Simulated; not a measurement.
# CHGaN (doublet): correlated methods under varied settings

What do other methods and options give for CHGaN (doublet) at this geometry, and how long do they take?

Method: the settings change from run to run; program: unnamed code, Gaussian basis.

19 further runs of the same task are left out: 6 that didn't finish, 13 set aside as unsound or not needed.

## (1) What is computed

The geometry is a PBE0/def2-TZVP stationary point (not a proven minimum) of the parent state, kept for this charge and spin. No spin-orbit coupling is included. The filled d shell of Ga may be among the frozen orbitals whatever the setting's name suggests; the logs give the count.

4 atoms, charge 0, spin multiplicity 2.

Atoms are counted from 1 here; the program's logs count them from 0.

Bond lengths: Ga1–C2 1.835 Å, C2–N3 1.210 Å, N3–H4 1.011 Å. Angles: Ga1–C2–N3 173.7°, C2–N3–H4 130.3°.

## (2) CASCI(1,6)/STO-3G

Contents of in.yaml:

```yaml
crystal:
  periodic: [false, false, false]
  atoms:
    - {symbol: Ga, position_ang: [0.000000, -0.120036, 2.160747]}
    - {symbol: C, position_ang: [0.000004, -0.109565, 0.325504]}
    - {symbol: N, position_ang: [-0.000001, -0.234964, -0.877884]}
    - {symbol: H, position_ang: [-0.000002, 0.464565, -1.608367]}
basis:
  gaussian: {orbitals: STO-3G}
magnetization: {spin_polarized: false, initial_magnetization: 1}
correlation: {active_space: {window: {electrons: 1, orbitals: 6}, fixed_orbitals: true, states: [{multiplicity: 2, weights: [1, 0.5]}]}}
```

The run is started by

```console
dft run in.yaml --threads 1 --pin off --events-out ev --progress --plain --max-ram 2393MiB
```

Log:

```text
Functional definition: HF
  name "HF"
  cite "Fock, Z. Phys. 61, 126 (1930) doi:10.1007/BF01340294"
  parent pbe
  exchange = exact_x
  correlation = 0
413 factors; integrals over basis functions are off by at most 5.7e-8 eV
mean field evaluation 1: about -54216.6700 eV, gradient 1.4e1 eV
mean field evaluation 2: about -54216.7125 eV, gradient 1.4e1 eV
mean field evaluation 4: about -54217.5919 eV, gradient 2.7e0 eV
mean field evaluation 8: about -54217.7108 eV, gradient 1.0e0 eV
mean field evaluation 16: about -54221.5579 eV, gradient 1.1e-1 eV
mean field evaluation 32: about -54221.5724 eV, gradient 1.1e-1 eV
mean field evaluation 64: about -54221.4953 eV, gradient 7.0e-1 eV
mean field evaluation 96: about -54217.6625 eV, gradient 2.1e-1 eV
mean field evaluation 128: about -54221.5532 eV, gradient 3.6e-1 eV
mean field -54221.57309860 eV, -1992.6060586714 hartree, gradient 2.5e-6 eV, S^2 0.750000; 10 other end points of the search recorded, 0 dependent functions left out
reference -54221.57309860 eV, -1992.6060586714 hartree; 23, 22 occupied and 6, 7 virtual orbitals, 413 factors
state -54221.57309860 eV, -1992.6060586714 hartree
state -54203.39575353 eV, -1991.9380535609 hartree
Total energy: -54215.51398358 eV, -1992.3833903012 hartree
```

Run time: 1.7 s. Hardware: 1 thread of Arm Neoverse V1, shared host.

From the report: 6 determinants; active occupations (of the averaged states) 0.67, 0.33, 0.00, 0.00, 0.00, 0.00.

## (3) CASSCF(11,7)/STO-3G

Changes to in.yaml since step 2:

```diff
@@ -10,2 +10,3 @@
 magnetization: {spin_polarized: false, initial_magnetization: 1}
-correlation: {active_space: {window: {electrons: 1, orbitals: 6}, fixed_orbitals: true, states: [{multiplicity: 2, weights: [1, 0.5]}]}}
+correlation: {active_space: {window: {electrons: 11, orbitals: 7}}}
+scf: {lower_state_search: off}
```

Launched as before.

Log (excerpt; [...] marks lines left out):

```text
Functional definition: HF
  name "HF"
  cite "Fock, Z. Phys. 61, 126 (1930) doi:10.1007/BF01340294"
  parent pbe
[...]
324 factors; integrals over basis functions are off by at most 2.8e-5 eV
[...]
mean field -54221.57301853 eV, -1992.6060557286 hartree, gradient 1.8e-6 eV, S^2 0.750000; 0 other end points of the search recorded, 0 dependent functions left out
reference -54221.57301853 eV, -1992.6060557286 hartree; 23, 22 occupied and 6, 7 virtual orbitals, 324 factors
state -54222.10082619 eV, -1992.6254523026 hartree
Total energy: -54222.10082619 eV, -1992.6254523026 hartree
Checks for a lower state left out: stability, starts, cluster_reference, orbital_swaps, neighbouring_geometries, increment
```

It took 3.5 s on 1 thread of Arm Neoverse V1, shared host.

From the report: 147 determinants; active occupations 2.00, 2.00, 2.00, 2.00, 1.05, 1.00, 0.96.

## (4) CASSCF(9,6)/6-31G

Changes to in.yaml since step 3:

```diff
@@ -8,5 +8,4 @@
 basis:
-  gaussian: {orbitals: STO-3G}
+  gaussian: {orbitals: 6-31G}
 magnetization: {spin_polarized: false, initial_magnetization: 1}
-correlation: {active_space: {window: {electrons: 11, orbitals: 7}}}
-scf: {lower_state_search: off}
+correlation: {active_space: {window: {electrons: 9, orbitals: 6}}}
```

Same command.

Log:

```text
Functional definition: HF
  name "HF"
  cite "Fock, Z. Phys. 61, 126 (1930) doi:10.1007/BF01340294"
  parent pbe
  exchange = exact_x
  correlation = 0
542 factors; integrals over basis functions are off by at most 3.7e-4 eV
mean field evaluation 1: about -54848.8610 eV, gradient 1.9e1 eV
mean field evaluation 2: about -54848.8697 eV, gradient 1.9e1 eV
mean field evaluation 4: about -54849.9138 eV, gradient 3.8e0 eV
mean field evaluation 8: about -54849.9669 eV, gradient 1.9e-1 eV
mean field evaluation 16: about -54849.4599 eV, gradient 3.0e0 eV
mean field evaluation 32: about -54841.4435 eV, gradient 1.2e1 eV
mean field -54849.96777621 eV, -2015.6991371321 hartree, gradient 1.7e-6 eV, S^2 0.750000; 5 other end points of the search recorded, 0 dependent functions left out
reference -54849.96777621 eV, -2015.6991371321 hartree; 23, 22 occupied and 26, 27 virtual orbitals, 542 factors
state -54851.28921642 eV, -2015.7476991641 hartree
Total energy: -54851.28921642 eV, -2015.7476991641 hartree
```

Run time: 2.6 s. Hardware: 1 thread of Arm Neoverse V1, shared host.

From the report: 90 determinants; active occupations 2.00, 2.00, 1.98, 1.92, 1.02, 0.08.

## (5) BCCD(T) on ROHF/cc-pVDZ

Changes to in.yaml since step 4:

```diff
@@ -8,4 +8,6 @@
 basis:
-  gaussian: {orbitals: 6-31G}
+  gaussian: {orbitals: cc-pVDZ}
 magnetization: {spin_polarized: false, initial_magnetization: 1}
-correlation: {active_space: {window: {electrons: 9, orbitals: 6}}}
+correlation: {method: bccd_t, electrons: outside_noble_gas}
+scf: {omitted_lower_state_checks: [cluster_reference]}
+output: {forces: true}
```

Launched as before.

Log (excerpt; [...] marks lines left out):

```text
Functional definition: HF
  name "HF"
  cite "Fock, Z. Phys. 61, 126 (1930) doi:10.1007/BF01340294"
  parent pbe
[...]
638 factors; integrals over basis functions are off by at most 1.5e-3 eV
[...]
mean field -54859.18607986 eV, -2016.0379035431 hartree, gradient 2.6e-6 eV, S^2 0.750000; 6 other end points of the search recorded, 0 dependent functions left out
16 core orbitals not correlated, not the lowest: weight in the atoms' cores, before any rotation towards them, 0.964 or more for the frozen orbitals, at most 0.040 for the correlated occupied ones
reference -54859.18607986 eV, -2016.0379035431 hartree; 7, 6 occupied and 37, 38 virtual orbitals, 638 factors
second order -8.67110573 eV of doubles, -0.05233840 eV of singles
cycle   1  -8.94500466 eV  change   -2.2e-1 eV  update   1.0e-1
[...]
cycle  19  -9.36335817 eV  change   -2.2e-7 eV  update   2.7e-7
perturbative correction -0.40999276 eV, -0.0150669562 hartree
[...]
Total energy: -54868.95943080 eV, -2016.3970675655 hartree
Atom 0 at     0.000000    -0.120036     2.160747 Å, force    -0.000008    -0.018787     4.133786 eV/Å
Atom 1 at     0.000004    -0.109565     0.325504 Å, force     0.000015     0.441731    -2.175491 eV/Å
Atom 2 at    -0.000001    -0.234964    -0.877884 Å, force    -0.000008    -1.179889    -1.556976 eV/Å
Atom 3 at    -0.000002     0.464565    -1.608367 Å, force     0.000001     0.756946    -0.401319 eV/Å
Dipole moment:     0.000001     0.212430    -0.556142 e Å
Checks for a lower state left out: cluster_reference
```

Wall time 12 s (1 thread of Arm Neoverse V1, shared host); peak memory 0.27 GiB.

From the report: correlation -9.7734 eV; largest double amplitude 0.09.

## (6) HF/STO-3G

Contents of in.yaml:

```yaml
crystal:
  periodic: [false, false, false]
  atoms:
    - {symbol: Ga, position_ang: [0.000000, -0.120036, 2.160747]}
    - {symbol: C, position_ang: [0.000004, -0.109565, 0.325504]}
    - {symbol: N, position_ang: [-0.000001, -0.234964, -0.877884]}
    - {symbol: H, position_ang: [-0.000002, 0.464565, -1.608367]}
basis:
  gaussian: {orbitals: STO-3G, fitting: {mean_field: def2-universal-jkfit}}
magnetization: {spin_polarized: true, initial_magnetization: 1}
hamiltonian: {xc: hf}
scf: {lower_state_search: full}
output: {forces: true, orbitals: {seedname: orbitals}}
```

The command is unchanged.

Log (excerpt; [...] marks lines left out):

```text
Functional definition: HF
  name "HF"
  cite "Fock, Z. Phys. 61, 126 (1930) doi:10.1007/BF01340294"
  parent pbe
[...]
436 factors; integrals over basis functions are off by at most 1.6e-2 eV
[...]
mean field -54222.34847284 eV, -1992.6345531489 hartree, gradient 8.5e-9 eV, S^2 1.872750; 20 other end points of the search recorded, 0 dependent functions left out
[...]
reference -54222.34847284 eV, -1992.6345531489 hartree; 23, 22 occupied and 6, 7 virtual orbitals, 436 factors
Total energy: -54222.34847284 eV, -1992.6345531489 hartree
Atom 0 at     0.000000    -0.120036     2.160747 Å, force     0.000009     0.029534    -0.718818 eV/Å
Atom 1 at     0.000004    -0.109565     0.325504 Å, force    -0.000018    -0.432465     1.289868 eV/Å
Atom 2 at    -0.000001    -0.234964    -0.877884 Å, force     0.000011    -0.175843     0.762132 eV/Å
Atom 3 at    -0.000002     0.464565    -1.608367 Å, force    -0.000002     0.578774    -1.333181 eV/Å
Dipole moment:     0.000001     0.236813    -0.984325 e Å
```

Wall time 14 s (1 thread of Arm Neoverse V1, shared host).

From the report: ⟨S²⟩ of the determinant 1.873 (pure doublet: 0.75). The determinant is far from a pure spin state, so its energy mixes those of several spin states (harmless only where they are near-degenerate, as at dissociation).

## (7) MP2 on UHF/cc-pVDZ

Changes to in.yaml since step 6:

```diff
@@ -8,6 +8,4 @@
 basis:
-  gaussian: {orbitals: STO-3G, fitting: {mean_field: def2-universal-jkfit}}
+  gaussian: {orbitals: cc-pVDZ}
 magnetization: {spin_polarized: true, initial_magnetization: 1}
-hamiltonian: {xc: hf}
-scf: {lower_state_search: full}
-output: {forces: true, orbitals: {seedname: orbitals}}
+correlation: {method: mp2, electrons: valence}
```

The command is unchanged.

Log (excerpt; [...] marks lines left out):

```text
Functional definition: HF
  name "HF"
  cite "Fock, Z. Phys. 61, 126 (1930) doi:10.1007/BF01340294"
  parent pbe
[...]
638 factors; integrals over basis functions are off by at most 1.5e-3 eV
[...]
mean field -54859.27936097 eV, -2016.0413315604 hartree, gradient 2.2e-6 eV, S^2 0.775434; 9 other end points of the search recorded, 0 dependent functions left out
11 core orbitals not correlated: weight in the atoms' cores, before any rotation towards them, 1.000 or more for the frozen orbitals, at most 0.000 for the correlated occupied ones
reference -54859.27936097 eV, -2016.0413315604 hartree; 12, 11 occupied and 37, 38 virtual orbitals, 638 factors
second order -9.08563021 eV of doubles, -0.00000000 eV of singles
Total energy: -54868.36499118 eV, -2016.3752223121 hartree
```

Wall time 4.3 s (1 thread of Arm Neoverse V1, shared host).

From the report: ⟨S²⟩ of the determinant 0.775 (pure doublet: 0.75).

## (8) BCCD on ROHF/6-31G

Changes to in.yaml since step 7:

```diff
@@ -8,4 +8,6 @@
 basis:
-  gaussian: {orbitals: cc-pVDZ}
-magnetization: {spin_polarized: true, initial_magnetization: 1}
-correlation: {method: mp2, electrons: valence}
+  gaussian: {orbitals: 6-31G}
+magnetization: {spin_polarized: false, initial_magnetization: 1}
+correlation: {method: bccd, electrons: outside_noble_gas}
+accuracy: high
+output: {forces: true}
```

The command is unchanged.

Log (excerpt; [...] marks lines left out):

```text
Functional definition: HF
  name "HF"
  cite "Fock, Z. Phys. 61, 126 (1930) doi:10.1007/BF01340294"
  parent pbe
[...]
929 factors; integrals over basis functions are off by at most 1.9e-8 eV
[...]
mean field -54849.96820391 eV, -2015.6991528498 hartree, gradient 5.3e-8 eV, S^2 0.750000; 7 other end points of the search recorded, 0 dependent functions left out
[...]
determinant -54849.96820391 eV, -2015.6991528498 hartree, with singles and doubles -54856.51994208 eV, -2015.9399247868 hartree
determinant -54849.06218890 eV, -2015.6658574125 hartree, with singles and doubles -54855.71587256 eV, -2015.9103757769 hartree
determinant -54847.60523661 eV, -2015.6123154035 hartree, with singles and doubles -54854.41813091 eV, -2015.8626846507 hartree
16 core orbitals not correlated, not the lowest: weight in the atoms' cores, before any rotation towards them, 0.984 or more for the frozen orbitals, at most 0.008 for the correlated occupied ones
reference -54849.96820391 eV, -2015.6991528498 hartree; 7, 6 occupied and 26, 27 virtual orbitals, 929 factors
second order -5.98501249 eV of doubles, -0.02664282 eV of singles
cycle   1  -6.51989700 eV  change    3.2e-2 eV  update   1.7e-2
[...]
cycle  25  -6.52141690 eV  change   3.4e-10 eV  update   1.3e-9
[...]
Total energy: -54856.48962081 eV, -2015.9388105005 hartree
Atom 0 at     0.000000    -0.120036     2.160747 Å, force    -0.000008    -0.050662     3.882301 eV/Å
Atom 1 at     0.000004    -0.109565     0.325504 Å, force     0.000017     0.253144    -1.323802 eV/Å
Atom 2 at    -0.000001    -0.234964    -0.877884 Å, force    -0.000009    -0.593118    -1.965459 eV/Å
Atom 3 at    -0.000002     0.464565    -1.608367 Å, force    -0.000001     0.390637    -0.593040 eV/Å
Dipole moment:     0.000001     0.267921    -0.525242 e Å
```

Wall time 16 s (1 thread of Arm Neoverse V1, shared host).

From the report: correlation -6.5214 eV; largest double amplitude 0.10.

## (9) BCCD(T) on UHF/6-31G

Changes to in.yaml since step 8:

```diff
@@ -9,5 +9,5 @@
   gaussian: {orbitals: 6-31G}
-magnetization: {spin_polarized: false, initial_magnetization: 1}
-correlation: {method: bccd, electrons: outside_noble_gas}
-accuracy: high
+magnetization: {spin_polarized: true, initial_magnetization: 1}
+correlation: {method: bccd_t, electrons: outside_noble_gas}
+scf: {lower_state_search: off}
 output: {forces: true}
```

Launched as before.

Log (excerpt; [...] marks lines left out):

```text
Functional definition: HF
  name "HF"
  cite "Fock, Z. Phys. 61, 126 (1930) doi:10.1007/BF01340294"
  parent pbe
[...]
542 factors; integrals over basis functions are off by at most 3.7e-4 eV
[...]
mean field -54850.02935915 eV, -2015.7014002634 hartree, gradient 2.5e-6 eV, S^2 0.802239; 0 other end points of the search recorded, 0 dependent functions left out
16 core orbitals not correlated, not the lowest: weight in the atoms' cores, before any rotation towards them, 0.984 or more for the frozen orbitals, at most 0.008 for the correlated occupied ones
reference -54850.02935915 eV, -2015.7014002634 hartree; 7, 6 occupied and 26, 27 virtual orbitals, 542 factors
second order -5.80637898 eV of doubles, -0.00000000 eV of singles
cycle   1  -6.01047374 eV  change   -2.0e-1 eV  update   1.1e-1
[...]
cycle  20  -6.45994690 eV  change    6.7e-8 eV  update   7.5e-8
perturbative correction -0.26121848 eV, -0.0095996022 hartree
[...]
Total energy: -54856.75052453 eV, -2015.9483985356 hartree
Atom 0 at     0.000000    -0.120036     2.160747 Å, force    -0.000008    -0.051304     3.971922 eV/Å
Atom 1 at     0.000004    -0.109565     0.325504 Å, force     0.000020     0.273878    -0.985653 eV/Å
Atom 2 at    -0.000001    -0.234964    -0.877884 Å, force    -0.000011    -0.638437    -2.324426 eV/Å
Atom 3 at    -0.000002     0.464565    -1.608367 Å, force    -0.000001     0.415862    -0.661842 eV/Å
Dipole moment:     0.000001     0.264057    -0.555762 e Å
Checks for a lower state left out: starts, cluster_reference, orbital_swaps, neighbouring_geometries, increment
```

It took 5.5 s on 1 thread of Arm Neoverse V1, shared host.

From the report: ⟨S²⟩ of the determinant 0.802 (pure doublet: 0.75); correlation -6.7212 eV; largest double amplitude 0.10.

## (10) BCCD(T) on UHF/cc-pVDZ

Changes to in.yaml since step 9:

```diff
@@ -8,6 +8,5 @@
 basis:
-  gaussian: {orbitals: 6-31G}
+  gaussian: {orbitals: cc-pVDZ}
 magnetization: {spin_polarized: true, initial_magnetization: 1}
 correlation: {method: bccd_t, electrons: outside_noble_gas}
-scf: {lower_state_search: off}
 output: {forces: true}
```

The command is unchanged.

Log (excerpt; [...] marks lines left out):

```text
Functional definition: HF
  name "HF"
  cite "Fock, Z. Phys. 61, 126 (1930) doi:10.1007/BF01340294"
  parent pbe
[...]
638 factors; integrals over basis functions are off by at most 1.5e-3 eV
[...]
mean field -54859.27936097 eV, -2016.0413315604 hartree, gradient 2.2e-6 eV, S^2 0.775434; 14 other end points of the search recorded, 0 dependent functions left out
determinant -54859.27936097 eV, -2016.0413315604 hartree, with singles and doubles -54868.57871134 eV, -2016.3830763832 hartree
determinant -54858.42787909 eV, -2016.0100401785 hartree, with singles and doubles -54867.78793723 eV, -2016.3540159707 hartree
determinant -54857.55389185 eV, -2015.9779217399 hartree, with singles and doubles -54866.38392706 eV, -2016.3024195488 hartree
determinant -54857.00060808 eV, -2015.9575889363 hartree, with singles and doubles -54866.26794708 eV, -2016.2981573632 hartree
[...]
reference -54859.27936097 eV, -2016.0413315604 hartree; 7, 6 occupied and 37, 38 virtual orbitals, 638 factors
second order -8.55792448 eV of doubles, -0.00000000 eV of singles
cycle   1  -9.26502935 eV  change    3.4e-2 eV  update   1.6e-2
[...]
cycle  20  -9.27081872 eV  change    4.3e-9 eV  update   3.7e-8
perturbative correction -0.40995189 eV, -0.0150654539 hartree
[...]
Total energy: -54868.96013157 eV, -2016.3970933184 hartree
Atom 0 at     0.000000    -0.120036     2.160747 Å, force    -0.000008    -0.018507     4.134756 eV/Å
Atom 1 at     0.000004    -0.109565     0.325504 Å, force     0.000015     0.438769    -2.188838 eV/Å
Atom 2 at    -0.000001    -0.234964    -0.877884 Å, force    -0.000008    -1.175338    -1.544910 eV/Å
Atom 3 at    -0.000002     0.464565    -1.608367 Å, force     0.000001     0.755076    -0.401008 eV/Å
Dipole moment:     0.000001     0.212357    -0.556518 e Å
```

Wall time 36 s (1 thread of Arm Neoverse V1, shared host); peak memory 0.28 GiB.

From the report: ⟨S²⟩ of the determinant 0.775 (pure doublet: 0.75); correlation -9.6808 eV; largest double amplitude 0.09.

## (11) All runs side by side

Where basis and cores are those of an earlier UCCSDT(Q)/cc-pVDZ run (-54869.0198 eV), and the state is the same kind, the miss against it is given.

```csv
level,correlated,functions,energy (eV),from UCCSDT(Q) (meV),time
"CASCI(1,6)/STO-3G (mean of several states)",,29,-54215.5140,,1.7 s
"CASSCF(11,7)/STO-3G",,29,-54222.1008,,3.5 s
"CASSCF(9,6)/6-31G",,49,-54851.2892,,2.6 s
BCCD(T) on ROHF/cc-pVDZ,outside noble gas,60,-54868.9594,60.3,12 s
HF/STO-3G,,29,-54222.3485,,14 s
MP2 on UHF/cc-pVDZ,valence,60,-54868.3650,,4.3 s
BCCD on ROHF/6-31G,outside noble gas,49,-54856.4896,,16 s
BCCD(T) on UHF/6-31G,outside noble gas,49,-54856.7505,,5.5 s
BCCD(T) on UHF/cc-pVDZ,outside noble gas,60,-54868.9601,59.6,36 s
```

## (12) What came out

| quantity | value |
| --- | --- |
| runs | 9 |
| quickest | CASCI(1,6)/STO-3G (mean of several states), 1.7 s |
| slowest | BCCD(T) on UHF/cc-pVDZ, 36 s |

What this shows: Total energies in different bases, with other cores or another treatment of relativity can't be set against each other. BCCD(T) on UHF/cc-pVDZ took 21 times as long as CASCI(1,6)/STO-3G (mean of several states); the jobs differ in more than the method. Among the correlated runs with a miss given, it spans +60 to +60 meV.
